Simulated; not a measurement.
# CuO (C2/c): series of slab calculations in Python

Wanted for CuO (C2/c): a series of slab calculations.

Program: the Python package of the program. Level of theory: DFT r2SCAN, plane waves, PAW. These are calculated values, not measurements.

## 1. The structure

It takes space group C2/c (No. 15, monoclinic). Conventional cell: a = 4.684 Å, b = 3.423 Å, c = 5.129 Å, α = 90.00°, β = 99.54°, γ = 90.00°. Cu (site symmetry -1) has 4 O at 1.95 to 1.96 Å in its first shell of neighbours. O (site symmetry 2) is surrounded by 4 Cu at 1.95 to 1.96 Å.

The script reads cuo.cif:

```cif
data_CuO
_cell_length_a 2.900484
_cell_length_b 2.900484
_cell_length_c 5.128800
_cell_angle_alpha 97.69012
_cell_angle_beta 97.69012
_cell_angle_gamma 72.31471
_symmetry_space_group_name_H-M 'P 1'
_symmetry_Int_Tables_number 1
loop_
_symmetry_equiv_pos_as_xyz
'x, y, z'
loop_
_atom_site_label
_atom_site_type_symbol
_atom_site_fract_x
_atom_site_fract_y
_atom_site_fract_z
Cu1 Cu    0.000000    0.500000    0.000000
Cu2 Cu    0.500000    0.000000    0.500000
O3 O    0.581600    0.418400    0.250000
O4 O    0.418400    0.581600    0.750000
```

## 2. The code

File cuo_layers.py:

```python
"""Surface of CuO against the number of layers."""

import warnings

import dft
from ase.build import surface
from ase.io import read
import numpy as np
import pandas as pd

warnings.simplefilter("ignore", dft.DeckWarning)

atoms = read("cuo.cif")
# the plane is named in the basis of this cell
rows = []
for value in [1, 2, 3, 4]:
    slab = surface(atoms, (0, 0, 1), value, vacuum=8.0)
    slab.pbc = True
    base = (
        dft.Crystal.from_ase(slab).calculation()
        .occupations(dft.OccupationsMethod.FERMI_DIRAC)
        .functional("r2SCAN")
        .basis(24 * dft.Ha)
        .kpoints(7, 7, 1)
        .electric_field(axis=3, dipole_correction=True)
    )
    summary = base.run(threads=1).report
    face = summary["work_function"]
    rows.append((value, len(slab), summary["free_energy_ev"], face["dipole_moment_e_ang"], face.get("phi_plus_ev"), face.get("phi_minus_ev")))

print(pd.DataFrame(rows, columns=["layers", "atoms", "F (eV)", "dipole (e A)", "phi upper (eV)", "phi lower (eV)"]).round(4).to_string(index=False))
# the slope is the bulk energy, the intercept twice the surface energy
slope, intercept = np.polyfit([row[1] for row in rows[1:]], [row[2] for row in rows[1:]], 1)
area = np.linalg.norm(np.cross(slab.cell[0], slab.cell[1]))
print(f"bulk {slope:.4f} eV/atom, mean surface energy {intercept / (2 * area) * 16.02177:.3f} J/m^2")
```

## 3. Running it

Command:

```
> python cuo_layers.py
```

Output:

```text
 layers  atoms      F (eV)  dipole (e A)  phi upper (eV)  phi lower (eV)
      1      4 -14394.0931       -0.1885          8.9364          4.6817
      2      8 -28791.3185       -0.1873          8.9523          4.7241
      3     12 -43188.5440       -0.1874          8.9530          4.7225
      4     16 -57585.7613       -0.1874          8.9516          4.7217
bulk -3599.3053 eV/atom, mean surface energy 3.121 J/m^2
```

It took 4.5 min on 1 thread of Intel Xeon 6975P-C (Granite Rapids), shared host; peak memory 2 GiB.

## 4. What the script built

Run 4 starts from these 16 atoms:

```xyz
16
Lattice="2.900 0.000 0.000 0.881 2.763 0.000 0.000 0.000 34.967" Properties=species:S:1:pos:R:3 pbc="T T T"
Cu    0.441    1.382    8.000
Cu    1.988    2.513   10.529
O     1.884    1.031    9.264
O     1.211    1.231   11.793
Cu    2.655    0.880   13.058
Cu    1.302    2.011   15.587
O     1.198    0.529   14.322
O     0.525    0.730   16.851
Cu    1.968    0.379   18.116
Cu    0.616    1.510   20.645
O     0.511    0.028   19.380
O     2.739    0.228   21.909
Cu    2.163    2.641   23.174
Cu    2.830    1.008   25.703
O     3.607    2.290   24.438
O     2.934    2.490   26.967
```

## 5. What each run gave

One row for each of the 4 runs:

```csv
run,system,energy from run 4 (meV/atom),SCF cycles,CPU time (s)
1,CuO (4 atoms),586.81,11,18
2,CuO (8 atoms),195.27,13,42
3,CuO (12 atoms),64.75,15,84
4,CuO (16 atoms),0.00,14,120
```

Energies are free energies F = E - TS of the smeared occupations. 

## 6. Potential across the slab (run 4)

z (Å), potential (eV) and a bar:
```
      0.0      10.84 ###########################
      0.8       9.85 #########################
      1.6       8.87 ########################
      2.4       8.73 ########################
      3.3       8.72 ########################
      4.1       8.72 ########################
      4.9       8.71 ########################
      5.7       8.61 ########################
      6.5       7.88 ######################
      7.3       1.63 #############
      8.2      -6.26 #
      8.9       0.75 ############
      9.7       0.65 ############
     10.5      -7.15 
     11.3       0.52 ###########
     12.1       0.20 ###########
     12.9      -6.93 
     13.8       0.26 ###########
     14.6      -0.24 ##########
     15.4      -6.36 #
     16.2      -0.36 ##########
     17.0      -0.67 ##########
     17.8      -5.53 ##
     18.6      -1.49 ########
     19.5      -0.98 #########
     20.3      -4.42 ####
     21.1      -2.91 ######
     21.9      -1.09 #########
     22.7      -3.02 ######
     23.5      -4.29 ####
     24.4      -0.93 #########
     25.2      -1.51 ########
     26.0      -4.67 ####
     26.7       1.92 ##############
     27.5       9.11 ########################
     28.3      12.83 ##############################
     29.1      12.95 ##############################
     30.0      12.95 ##############################
     30.8      12.96 ##############################
     31.6      12.95 ##############################
     32.4      12.96 ##############################
     33.2      12.95 ##############################
     34.0      11.97 #############################
     34.9      10.98 ###########################
```

The table samples the curve, which swings with the atomic planes.

Vacuum levels 12.955 and 8.725 eV, Fermi level 4.003 eV.

## 7. What came out

```
                                                 quantity           value
                                      mean surface energy      3.121 J/m²
                                            runs compared               4
vacuum level less Fermi level, upper / lower face (run 4)  8.95 / 4.72 eV
```

In words: Miller indices refer to the cell that the script starts from. The surface energy is the mean of both faces of a thin slab, not converged with thickness, and the slab isn't relaxed, which would lower it. In CPU time, run 4 (CuO (16 atoms)) cost about 6.8 times as much as run 1 (CuO (4 atoms)). The two faces differ by 4.23 eV, so the slab carries a dipole. What to keep in mind:
- No spin polarisation was allowed.
- Without a Hubbard U or exact exchange, semilocal functionals often make such 3d compounds metallic or too weakly gapped.
- The slabs are thin, unrelaxed cuts of the structure as given, on a modest mesh, so the surface energy isn't converged; Miller indices refer to the cell as typed, and unlike faces give only a mean.
